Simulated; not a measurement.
# CH₈N₂SSi: one molecule under many settings, part 2 of 2

Gaussian basis; the settings change from run to run.

**7. r2SCAN/def2-mTZVP**

This run has unrestricted orbitals.

Contents of in.yaml:

```yaml
crystal:
  periodic: [false, false, false]
  atoms:
    - {symbol: N, position_ang: [-0.574081, 1.866341, 0.441128]}
    - {symbol: C, position_ang: [-0.631246, 0.450944, 0.180315]}
    - {symbol: S, position_ang: [-1.366833, -0.381667, 1.659728]}
    - {symbol: N, position_ang: [0.665052, 0.014449, -0.212961]}
    - {symbol: Si, position_ang: [0.967540, -1.497782, -0.993381]}
    - {symbol: H, position_ang: [-1.466688, 2.212238, 0.766375]}
    - {symbol: H, position_ang: [-0.304032, 2.362409, -0.400695]}
    - {symbol: H, position_ang: [-1.338959, 0.153780, -0.609014]}
    - {symbol: H, position_ang: [-0.496395, 0.150614, 2.534200]}
    - {symbol: H, position_ang: [1.379909, 0.400497, 0.389387]}
    - {symbol: H, position_ang: [0.015353, -1.608743, -2.129294]}
    - {symbol: H, position_ang: [0.800421, -2.702065, -0.133448]}
    - {symbol: H, position_ang: [2.370359, -1.455716, -1.477640]}
basis:
  gaussian: {orbitals: def2-mTZVP}
magnetization: {spin_polarized: true, initial_magnetization: 0}
hamiltonian: {xc: {name: r2SCAN}}
output: {forces: true}
```

On the command line:

```bash
$ dft run in.yaml --threads 4 --pin off --events-out ev --progress --plain --max-ram 10444MiB
```

The program printed, cut to the lines that bear on the results:

```text
Functional definition: r2SCAN
  name "r2SCAN"
  cite "Furness, Kaplan, Ning, Perdew & Sun, J. Phys. Chem. Lett. 11, 8208 (2020) doi:10.1021/acs.jpclett.0c02405"
  cite "Furness, Kaplan, Ning, Perdew & Sun, J. Phys. Chem. Lett. 11, 9248 (2020) doi:10.1021/acs.jpclett.0c03077"
  parent r2scan
[...]
1252 factors; their error is unknown
[...]
mean field -22857.99853218 eV, -840.0159523497 hartree, gradient 1.6e-5 eV, S^2 0.000000; 0 other end points of the search recorded, 0 dependent functions left out
[...]
reference -22857.99854780 eV, -840.0159529239 hartree; 29, 29 occupied and 96, 96 virtual orbitals, 1252 factors
Total energy: -22857.99854780 eV, -840.0159529239 hartree
Atom 0 at    -0.574081     1.866341     0.441128 Å, force     0.224758     0.124731     0.241263 eV/Å
Atom 1 at    -0.631246     0.450944     0.180315 Å, force    -0.063176     0.043919    -0.333016 eV/Å
[...]
Atom 3 at     0.665052     0.014449    -0.212961 Å, force     0.060694     0.118968    -0.150679 eV/Å
Atom 4 at     0.967540    -1.497782    -0.993381 Å, force     0.039064    -0.200564    -0.098009 eV/Å
Atom 5 at    -1.466688     2.212238     0.766375 Å, force    -0.170115     0.062455     0.010100 eV/Å
Atom 6 at    -0.304032     2.362409    -0.400695 Å, force     0.013296     0.074699    -0.167005 eV/Å
Atom 7 at    -1.338959     0.153780    -0.609014 Å, force    -0.023114    -0.026413    -0.052731 eV/Å
Atom 8 at    -0.496395     0.150614     2.534200 Å, force     0.222845     0.140756     0.185789 eV/Å
Atom 9 at     1.379909     0.400497     0.389387 Å, force     0.139390     0.100342     0.151502 eV/Å
Atom 10 at     0.015353    -1.608743    -2.129294 Å, force    -0.006193    -0.012674    -0.020498 eV/Å
Atom 11 at     0.800421    -2.702065    -0.133448 Å, force     0.002466    -0.045536     0.004484 eV/Å
Atom 12 at     2.370359    -1.455716    -1.477640 Å, force     0.017793    -0.008754    -0.008109 eV/Å
Dipole moment:     0.095173     0.318484    -0.158433 e Å
```

It took 6 s on 4 threads of Arm Neoverse V1, shared host; peak memory 0.27 GiB.

Largest force 0.636 eV/Å, dipole 1.77 D, ⟨S²⟩ 0.000.

**8. B3LYP5/aug-cc-pVTZ**

This run has relativity set to none.

in.yaml: that of step 7 with these lines changed.

```diff
@@ -17,5 +17,4 @@
 basis:
-  gaussian: {orbitals: def2-mTZVP}
-magnetization: {spin_polarized: true, initial_magnetization: 0}
-hamiltonian: {xc: {name: r2SCAN}}
+  gaussian: {orbitals: aug-cc-pVTZ}
+hamiltonian: {xc: {name: B3LYP5}, pseudopotentials: {relativity: none}}
 output: {forces: true}
```

Launched as before.

The program printed, cut to the lines that bear on the results:

```text
Functional definition: B3LYP5
  name "B3LYP5"
  cite "Stephens, Devlin, Chabalowski & Frisch, J. Phys. Chem. 98, 11623 (1994) doi:10.1021/j100096a001"
  cite "Becke, Phys. Rev. A 38, 3098 (1988) doi:10.1103/PhysRevA.38.3098"
  cite "Lee, Yang & Parr, Phys. Rev. B 37, 785 (1988) doi:10.1103/PhysRevB.37.785"
  cite "Vosko, Wilk & Nusair, Can. J. Phys. 58, 1200 (1980) doi:10.1139/p80-159"
[...]
1811 factors; their error is unknown
[...]
mean field -22858.42218461 eV, -840.0315212894 hartree, gradient 6.0e-5 eV, S^2 0.000000; 0 other end points of the search recorded, 0 dependent functions left out
[...]
reference -22858.42254166 eV, -840.0315344109 hartree; 29, 29 occupied and 393, 393 virtual orbitals, 1811 factors
Total energy: -22858.42254166 eV, -840.0315344109 hartree
Atom 0 at    -0.574081     1.866341     0.441128 Å, force    -0.066944     0.311655    -0.006011 eV/Å
[...]
Atom 3 at     0.665052     0.014449    -0.212961 Å, force     0.182550     0.120905     0.069475 eV/Å
Atom 4 at     0.967540    -1.497782    -0.993381 Å, force     0.142513    -0.324943    -0.226407 eV/Å
Atom 5 at    -1.466688     2.212238     0.766375 Å, force     0.001232     0.063103     0.005905 eV/Å
Atom 6 at    -0.304032     2.362409    -0.400695 Å, force     0.009296     0.061276     0.002446 eV/Å
Atom 7 at    -1.338959     0.153780    -0.609014 Å, force     0.050784     0.053602     0.054759 eV/Å
Atom 8 at    -0.496395     0.150614     2.534200 Å, force     0.034019     0.009020     0.091959 eV/Å
Atom 9 at     1.379909     0.400497     0.389387 Å, force     0.033108     0.003406    -0.016500 eV/Å
Atom 10 at     0.015353    -1.608743    -2.129294 Å, force     0.026442    -0.011688     0.022741 eV/Å
Atom 11 at     0.800421    -2.702065    -0.133448 Å, force     0.004186     0.020985    -0.023505 eV/Å
Atom 12 at     2.370359    -1.455716    -1.477640 Å, force    -0.034336    -0.013149     0.007931 eV/Å
Dipole moment:     0.071804     0.277548    -0.164023 e Å
```

It took 17 s on 4 threads of Arm Neoverse V1, shared host; peak memory 2.2 GiB.

Largest force 0.483 eV/Å, dipole 1.59 D.

**9. PBE/def2-mTZVPP**

This run has high accuracy.

in.yaml: that of step 8 with these lines changed.

```diff
@@ -17,4 +17,4 @@
 basis:
-  gaussian: {orbitals: aug-cc-pVTZ}
-hamiltonian: {xc: {name: B3LYP5}, pseudopotentials: {relativity: none}}
-output: {forces: true}
+  gaussian: {orbitals: def2-mTZVPP}
+hamiltonian: {xc: {name: PBE}}
+accuracy: high
```

Same command.

The program printed:

```text
Functional definition: PBE
  name "PBE"
  cite "Perdew, Burke & Ernzerhof, Phys. Rev. Lett. 77, 3865 (1996) doi:10.1103/PhysRevLett.77.3865"
  parent pbe
  parameter kappa = 0.804
  parameter beta = 0.06672455060314922
  exchange = pbe_x(kappa = kappa, mu = beta*pi^2/3)
  correlation = pbe_c(beta = beta)
3401 factors; integrals over basis functions are off by at most 5.0e-9 eV
mean field evaluation 1: about -22834.1605 eV, gradient 8.4e1 eV
mean field evaluation 2: about -22760.6924 eV, gradient 1.8e2 eV
mean field evaluation 4: about -22847.7802 eV, gradient 1.5e1 eV
mean field evaluation 8: about -22848.3855 eV, gradient 3.4e-1 eV
mean field evaluation 16: about -22848.3831 eV, gradient 1.3e-4 eV
mean field -22848.38305145 eV, -839.6625899504 hartree, gradient 6.7e-8 eV, S^2 0.000000; 0 other end points of the search recorded, 0 dependent functions left out
reference -22848.38305558 eV, -839.6625901021 hartree; 29, 29 occupied and 132, 132 virtual orbitals, 3401 factors
Total energy: -22848.38305558 eV, -839.6625901021 hartree
```

Run time: 6.5 s. Hardware: 4 threads of Arm Neoverse V1, shared host; peak memory 0.68 GiB.

**10. revPBE0/def2-TZVPP**

Set apart from the defaults: D3(BJ) dispersion, high accuracy.

in.yaml: that of step 9 with these lines changed.

```diff
@@ -17,4 +17,5 @@
 basis:
-  gaussian: {orbitals: def2-mTZVPP}
-hamiltonian: {xc: {name: PBE}}
+  gaussian: {orbitals: def2-TZVPP}
+hamiltonian: {xc: {name: revPBE0}, dispersion: d3bj}
 accuracy: high
+output: {forces: true}
```

Launched as before.

The program printed, cut to the lines that bear on the results:

```text
Functional definition: revPBE0
  name "revPBE0"
  cite "Zhang & Yang, Phys. Rev. Lett. 80, 890 (1998) doi:10.1103/PhysRevLett.80.890"
  cite "Adamo & Barone, J. Chem. Phys. 110, 6158 (1999) doi:10.1063/1.478522"
  cite "Perdew, Burke & Ernzerhof, Phys. Rev. Lett. 77, 3865 (1996) doi:10.1103/PhysRevLett.77.3865"
[...]
5214 factors; integrals over basis functions are off by at most 3.1e-8 eV
[...]
mean field -22857.89021944 eV, -840.0119719298 hartree, gradient 4.4e-8 eV, S^2 0.000000; 0 other end points of the search recorded, 0 dependent functions left out
[...]
reference -22857.89022364 eV, -840.0119720844 hartree; 29, 29 occupied and 260, 260 virtual orbitals, 5214 factors
Total energy: -22858.59183214 eV, -840.0377557213 hartree
Atom 0 at    -0.574081     1.866341     0.441128 Å, force    -0.001247     0.182331     0.027011 eV/Å
[...]
Atom 3 at     0.665052     0.014449    -0.212961 Å, force     0.145881     0.040211     0.026474 eV/Å
Atom 4 at     0.967540    -1.497782    -0.993381 Å, force     0.009316    -0.055171    -0.022478 eV/Å
Atom 5 at    -1.466688     2.212238     0.766375 Å, force     0.038129    -0.016964    -0.032956 eV/Å
Atom 6 at    -0.304032     2.362409    -0.400695 Å, force    -0.030851    -0.023956     0.031947 eV/Å
Atom 7 at    -1.338959     0.153780    -0.609014 Å, force     0.024543     0.010857     0.017401 eV/Å
Atom 8 at    -0.496395     0.150614     2.534200 Å, force    -0.017664    -0.013438    -0.017330 eV/Å
Atom 9 at     1.379909     0.400497     0.389387 Å, force    -0.041666    -0.028659    -0.031359 eV/Å
Atom 10 at     0.015353    -1.608743    -2.129294 Å, force    -0.004620    -0.000399    -0.004303 eV/Å
Atom 11 at     0.800421    -2.702065    -0.133448 Å, force    -0.003047    -0.002133     0.004387 eV/Å
Atom 12 at     2.370359    -1.455716    -1.477640 Å, force     0.008870    -0.000205    -0.004639 eV/Å
Dipole moment:     0.073438     0.309140    -0.149452 e Å
```

Run time: 33 s. Hardware: 4 threads of Arm Neoverse V1, shared host; peak memory 2.7 GiB.

Largest force 0.184 eV/Å, dipole 1.69 D.

**11. All runs side by side**

```tsv
level	charge	multiplicity	geometry	functions	energy (eV)	time
B2PLYP/ANO-RCC-VTZP	0	3	relaxed	270	-22896.465	52 s
HF/cc-pVDZ	0	1	relaxed	118	-22800.375	1.1 s
revPBE/cc-pVTZ	0	1	relaxed	270	-22857.923	20 s
r2SCANh/def2-SVPD	0	1	shaken	175	-22847.980	4.7 s
B3LYP/def2-TZVP	0	1	relaxed	215	-22864.714	14 s
r2SCAN/def2-mTZVP	0	1	relaxed	125	-22857.999	6 s
B3LYP5/aug-cc-pVTZ	0	1	relaxed	422	-22858.423	17 s
PBE/def2-mTZVPP	0	1	relaxed	161	-22848.383	6.5 s
revPBE0/def2-TZVPP	0	1	relaxed	289	-22858.592	33 s
```

**12. Results**

This closing draws on all 2 parts.

| quantity | value |
| --- | --- |
| runs | 9 |
| quickest | HF/cc-pVDZ, 1.1 s |
| slowest | B2PLYP/ANO-RCC-VTZP, 52 s |
| spread of total energies, same state and geometry | 64.3 eV |
| dipole, same state and geometry | 1.59 to 1.77 D |

In words: B2PLYP/ANO-RCC-VTZP took 47 times as long as HF/cc-pVDZ. The jobs differ in tasks and options as well as level. The totals spread over 64 eV; they can't be compared across methods or bases. At the PBE0-D4/def2-TZVP geometry and in the same state, runs without warnings or point charges leave forces up to 0.74 eV/Å (HF/cc-pVDZ). At that geometry and state the dipole changes by 11 % between the lowest and highest value.
